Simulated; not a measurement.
# C2H4Cl2Ge: single points with varied inputs, part 2 of 2

Gaussian basis; the settings change from run to run. The steps go on from the part before.

## Step 7: wB97X-V/x2c-TZVPPall

Options: unrestricted orbitals, the search for lower states set to full.

The input, in.yaml:

```yaml
crystal:
  periodic: [false, false, false]
  atoms:
    - {symbol: C, position_ang: [1.615235, -0.044807, -0.059890]}
    - {symbol: C, position_ang: [0.466787, -0.699743, 0.039154]}
    - {symbol: Ge, position_ang: [-1.231700, 0.191598, 0.176724]}
    - {symbol: Cl, position_ang: [-2.476371, -0.432005, -1.459688]}
    - {symbol: Cl, position_ang: [-0.916856, 2.307613, 0.001907]}
    - {symbol: H, position_ang: [2.561782, -0.571297, -0.138587]}
    - {symbol: H, position_ang: [1.657867, 1.039796, -0.070966]}
    - {symbol: H, position_ang: [0.448920, -1.786696, 0.038334]}
    - {symbol: H, position_ang: [-2.037263, -0.050958, 1.456012]}
basis:
  gaussian: {orbitals: x2c-TZVPPall}
magnetization: {spin_polarized: true, initial_magnetization: 0}
hamiltonian: {xc: {name: wB97X-V}}
scf: {lower_state_search: full}
output: {forces: true}
```

Started as:

```bash
dft run in.yaml --threads 4 --pin off --events-out ev --progress --plain --max-ram 10444MiB
```

What it wrote (excerpt; [...] marks lines left out):

```text
Functional definition: wB97X-V
  name "wB97X-V"
  cite "Mardirossian & Head-Gordon, Phys. Chem. Chem. Phys. 16, 9904 (2014) doi:10.1039/C3CP54374A"
  cite "Becke, J. Chem. Phys. 107, 8554 (1997) doi:10.1063/1.475007"
  cite "Vydrov & Van Voorhis, J. Chem. Phys. 133, 244103 (2010) doi:10.1063/1.3521275"
[...]
      + integral(e_c_pw_opposite_spin*poly(b97_u_opposite, cos0, cos1)) + vv10(b, c)
1607 factors; their error is unknown
308 factors; integrals over basis functions are off by at most 1.7e-5 eV
[...]
mean field -84368.50469741 eV, -3100.4853606033 hartree, gradient 4.0e-5 eV, S^2 0.000000; 0 other end points of the search recorded, 0 dependent functions left out
[...]
reference -84368.50469548 eV, -3100.4853605324 hartree; 41, 41 occupied and 209, 209 virtual orbitals, 1607 factors
Total energy: -84368.50469548 eV, -3100.4853605324 hartree
Relativity: scalar
Atom 0 at     1.615235    -0.044807    -0.059890 Å, force     0.051607     0.038018    -0.002293 eV/Å
Atom 1 at     0.466787    -0.699743     0.039154 Å, force    -0.145331     0.013683     0.001031 eV/Å
Atom 2 at    -1.231700     0.191598     0.176724 Å, force    -0.046483    -0.032395     0.107948 eV/Å
Atom 3 at    -2.476371    -0.432005    -1.459688 Å, force     0.058457     0.039322     0.067596 eV/Å
Atom 4 at    -0.916856     2.307613     0.001907 Å, force    -0.020520    -0.088931    -0.004397 eV/Å
Atom 5 at     2.561782    -0.571297    -0.138587 Å, force     0.003123    -0.014598     0.000050 eV/Å
Atom 6 at     1.657867     1.039796    -0.070966 Å, force    -0.005441     0.016538     0.000205 eV/Å
Atom 7 at     0.448920    -1.786696     0.038334 Å, force     0.001279    -0.008534     0.000210 eV/Å
Atom 8 at    -2.037263    -0.050958     1.456012 Å, force     0.103309     0.036897    -0.170348 eV/Å
Dipole moment:     0.389175    -0.297790     0.288779 e Å
```

Run time: 19 s. Hardware: 4 threads of Arm Neoverse V2, shared host; peak memory 1.4 GiB.

Largest force 0.203 eV/Å, dipole 2.73 D, ⟨S²⟩ 0.000.

## Step 8: B3LYP5/6-31G

Set apart from the defaults: density fitting with def2-universal-jkfit, a grid of angular degree 23, finite nuclei, the search for lower states set to off.

Changes to in.yaml since step 7:

```diff
@@ -13,6 +13,5 @@
 basis:
-  gaussian: {orbitals: x2c-TZVPPall}
-magnetization: {spin_polarized: true, initial_magnetization: 0}
-hamiltonian: {xc: {name: wB97X-V}}
-scf: {lower_state_search: full}
+  gaussian: {orbitals: 6-31G, fitting: {mean_field: def2-universal-jkfit}, final_grid: {core_spheres: 8, valence_spheres: 7, degree: 23}, nuclear_model: gaussian}
+hamiltonian: {xc: {name: B3LYP5}}
+scf: {lower_state_search: off}
 output: {forces: true}
```

Same command.

What it wrote (excerpt; [...] marks lines left out):

```text
Functional definition: B3LYP5
  name "B3LYP5"
  cite "Stephens, Devlin, Chabalowski & Frisch, J. Phys. Chem. 98, 11623 (1994) doi:10.1021/j100096a001"
  cite "Becke, Phys. Rev. A 38, 3098 (1988) doi:10.1103/PhysRevA.38.3098"
  cite "Lee, Yang & Parr, Phys. Rev. B 37, 785 (1988) doi:10.1103/PhysRevB.37.785"
  cite "Vosko, Wilk & Nusair, Can. J. Phys. 58, 1200 (1980) doi:10.1139/p80-159"
[...]
744 factors; integrals over basis functions are off by at most 7.4e-2 eV
[...]
mean field -83685.57919481 eV, -3075.3883112865 hartree, gradient 2.1e-6 eV, S^2 0.000000; 0 other end points of the search recorded, 0 dependent functions left out
[...]
reference -83685.57944471 eV, -3075.3883204699 hartree; 41, 41 occupied and 40, 40 virtual orbitals, 744 factors
Total energy: -83685.57944471 eV, -3075.3883204699 hartree
Atom 0 at     1.615235    -0.044807    -0.059890 Å, force     0.669095     0.315958    -0.054898 eV/Å
Atom 1 at     0.466787    -0.699743     0.039154 Å, force    -0.499901    -0.353703     0.064218 eV/Å
Atom 2 at    -1.231700     0.191598     0.176724 Å, force     0.608454    -1.187786     1.334256 eV/Å
Atom 3 at    -2.476371    -0.432005    -1.459688 Å, force    -1.048453    -0.551392    -1.319185 eV/Å
Atom 4 at    -0.916856     2.307613     0.001907 Å, force     0.252286     1.740468    -0.087930 eV/Å
Atom 5 at     2.561782    -0.571297    -0.138587 Å, force     0.088990     0.028181    -0.003200 eV/Å
Atom 6 at     1.657867     1.039796    -0.070966 Å, force     0.089386     0.045516    -0.009889 eV/Å
Atom 7 at     0.448920    -1.786696     0.038334 Å, force    -0.105764    -0.038656     0.005099 eV/Å
Atom 8 at    -2.037263    -0.050958     1.456012 Å, force    -0.054094     0.001416     0.071528 eV/Å
Dipole moment:     0.507020    -0.410279     0.415872 e Å
Checks for a lower state left out: stability, starts, cluster_reference, orbital_swaps, neighbouring_geometries, increment
```

It took 0.45 s on 4 threads of Arm Neoverse V2, shared host.

Largest force 1.887 eV/Å, dipole 3.72 D.

## Step 9: SVWN5/pcseg-2

This run has multiplicity 3, restricted open-shell orbitals, atoms shaken by 0.08 Å, relativity set to scalar.

The input, in.yaml:

```yaml
crystal:
  periodic: [false, false, false]
  atoms:
    - {symbol: C, position_ang: [1.593112, -0.116774, 0.038199]}
    - {symbol: C, position_ang: [0.502570, -0.832152, 0.019293]}
    - {symbol: Ge, position_ang: [-1.203099, 0.104667, 0.196577]}
    - {symbol: Cl, position_ang: [-2.498609, -0.641552, -1.469058]}
    - {symbol: Cl, position_ang: [-0.933466, 2.298984, 0.076391]}
    - {symbol: H, position_ang: [2.504335, -0.498436, -0.169446]}
    - {symbol: H, position_ang: [1.690607, 0.984523, -0.105961]}
    - {symbol: H, position_ang: [0.586552, -1.766321, 0.110946]}
    - {symbol: H, position_ang: [-1.954401, -0.271303, 1.425163]}
basis:
  gaussian: {orbitals: pcseg-2}
magnetization: {spin_polarized: false, initial_magnetization: 2}
hamiltonian: {xc: {name: SVWN5}, pseudopotentials: {relativity: scalar}}
output: {forces: true}
```

Same command.

What it wrote (excerpt; [...] marks lines left out):

```text
Functional definition: SVWN5
  name "SVWN5"
  cite "Dirac, Proc. Camb. Phil. Soc. 26, 376 (1930) doi:10.1017/S0305004100016108"
  cite "Slater, Phys. Rev. 81, 385 (1951) doi:10.1103/PhysRev.81.385"
  cite "Vosko, Wilk & Nusair, Can. J. Phys. 58, 1200 (1980) doi:10.1139/p80-159"
[...]
1440 factors; their error is unknown
[...]
mean field -84054.37536439 eV, -3088.9413205393 hartree, gradient 3.6e-6 eV, S^2 2.000000; 10 other end points of the search recorded, 0 dependent functions left out
[...]
reference -84054.37540824 eV, -3088.9413221509 hartree; 42, 40 occupied and 185, 187 virtual orbitals, 1440 factors
Total energy: -84054.37540824 eV, -3088.9413221509 hartree
Relativity: scalar
Atom 0 at     1.593112    -0.116774     0.038199 Å, force     1.901552     5.297211     0.050447 eV/Å
Atom 1 at     0.502570    -0.832152     0.019293 Å, force    -4.634350     5.635015     0.664314 eV/Å
Atom 2 at    -1.203099     0.104667     0.196577 Å, force     0.925055     0.125394    -2.285459 eV/Å
Atom 3 at    -2.498609    -0.641552    -1.469058 Å, force    -0.633930    -0.347351    -0.182417 eV/Å
Atom 4 at    -0.933466     2.298984     0.076391 Å, force     0.139977    -0.226832     0.368442 eV/Å
Atom 5 at     2.504335    -0.498436    -0.169446 Å, force     3.166273    -1.901213    -1.381394 eV/Å
Atom 6 at     1.690607     0.984523    -0.105961 Å, force    -0.488463    -0.333052     0.960263 eV/Å
Atom 7 at     0.586552    -1.766321     0.110946 Å, force    -0.198157    -7.949264     0.958802 eV/Å
Atom 8 at    -1.954401    -0.271303     1.425163 Å, force    -0.177956    -0.299908     0.847001 eV/Å
Dipole moment:     0.356083    -0.322139     0.301545 e Å
```

Wall time 21 s (4 threads of Arm Neoverse V2, shared host); peak memory 0.8 GiB.

Largest force 8.009 eV/Å, dipole 2.72 D.

## Step 10: wPBEh/6-31G*

Options: the search for lower states set to light.

The input, in.yaml:

```yaml
crystal:
  periodic: [false, false, false]
  atoms:
    - {symbol: C, position_ang: [1.615235, -0.044807, -0.059890]}
    - {symbol: C, position_ang: [0.466787, -0.699743, 0.039154]}
    - {symbol: Ge, position_ang: [-1.231700, 0.191598, 0.176724]}
    - {symbol: Cl, position_ang: [-2.476371, -0.432005, -1.459688]}
    - {symbol: Cl, position_ang: [-0.916856, 2.307613, 0.001907]}
    - {symbol: H, position_ang: [2.561782, -0.571297, -0.138587]}
    - {symbol: H, position_ang: [1.657867, 1.039796, -0.070966]}
    - {symbol: H, position_ang: [0.448920, -1.786696, 0.038334]}
    - {symbol: H, position_ang: [-2.037263, -0.050958, 1.456012]}
basis:
  gaussian: {orbitals: "6-31G*"}
hamiltonian: {xc: {name: wPBEh}}
scf: {lower_state_search: light}
```

Launched as before.

What it wrote (excerpt; [...] marks lines left out):

```text
Functional definition: wPBEh
  name "wPBEh"
  cite "Heyd, Scuseria & Ernzerhof, J. Chem. Phys. 118, 8207 (2003) doi:10.1063/1.1564060"
  cite "Krukau, Vydrov, Izmaylov & Scuseria, J. Chem. Phys. 125, 224106 (2006) doi:10.1063/1.2404663"
  cite "Heyd & Scuseria, J. Chem. Phys. 120, 7274 (2004) doi:10.1063/1.1668634"
  cite "Ernzerhof & Perdew, J. Chem. Phys. 109, 3313 (1998) doi:10.1063/1.476928"
  cite "Perdew, Burke & Ernzerhof, Phys. Rev. Lett. 77, 3865 (1996) doi:10.1103/PhysRevLett.77.3865"
  parent pbe
[...]
1052 factors; integrals over basis functions are off by at most 9.7e-4 eV
104 factors; integrals over basis functions are off by at most 2.3e-7 eV
[...]
mean field -83678.93903268 eV, -3075.1442898288 hartree, gradient 2.4e-5 eV, S^2 0.000000; 0 other end points of the search recorded, 0 dependent functions left out
reference -83678.93906669 eV, -3075.1442910787 hartree; 41, 41 occupied and 70, 70 virtual orbitals, 1052 factors
Total energy: -83678.93906669 eV, -3075.1442910787 hartree
```

Run time: 1.6 s. Hardware: 4 threads of Arm Neoverse V2, shared host.

## Step 11: The runs in one table

| level | charge | multiplicity | geometry | functions | energy (eV) | time |
| --- | --- | --- | --- | --- | --- | --- |
| rPW86-PBE/STO-3G | 0 | 1 | relaxed | 50 | -82789.717 | 3.4 s |
| r2SCANh/aug-cc-pVDZ | 0 | 1 | shaken | 172 | -83700.498 | 14 s |
| B3LYP5/def2-TZVPD | 0 | 1 | shaken | 256 | -83697.213 | 7 s |
| wB97X/def2-TZVPP | 0 | 1 | shaken | 250 | -83706.619 | 33 s |
| B3LYP5/def2-SVP | 0 | 1 | relaxed | 116 | -83681.043 | 1.4 s |
| wB97X-V/x2c-TZVPPall | 0 | 1 | relaxed | 250 | -84368.505 | 19 s |
| B3LYP5/6-31G | 0 | 1 | relaxed | 81 | -83685.579 | 0.45 s |
| SVWN5/pcseg-2 | 0 | 3 | shaken | 227 | -84054.375 | 21 s |
| wPBEh/6-31G* | 0 | 1 | relaxed | 111 | -83678.939 | 1.6 s |

## Step 12: Summary of results

The summary covers parts 1 to 2.

```
                                         quantity                   value
                                             runs                       9
                                         quickest    B3LYP5/6-31G, 0.45 s
                                          slowest  wB97X/def2-TZVPP, 33 s
spread of total energies, same state and geometry               1578.8 eV
                  dipole, same state and geometry          2.73 to 3.72 D
```

**Reading.** Run time spans a factor of 72, from B3LYP5/6-31G to wB97X/def2-TZVPP. The jobs differ in tasks and options as well as level. Total energies at one charge and spin differ by 1579 eV between levels, so only differences within one level mean anything. Some of these runs are scalar-relativistic and others not, which shifts the totals of all-electron atoms past neon by several eV an atom and more; core potentials, where a basis has them, take the core out of the total altogether. At the PBE0-D4/def2-TZVP geometry and in the same state, the sound runs without point charges leave forces up to 1.89 eV/Å (B3LYP5/6-31G), against 10.9 eV/Å where the atoms were moved.
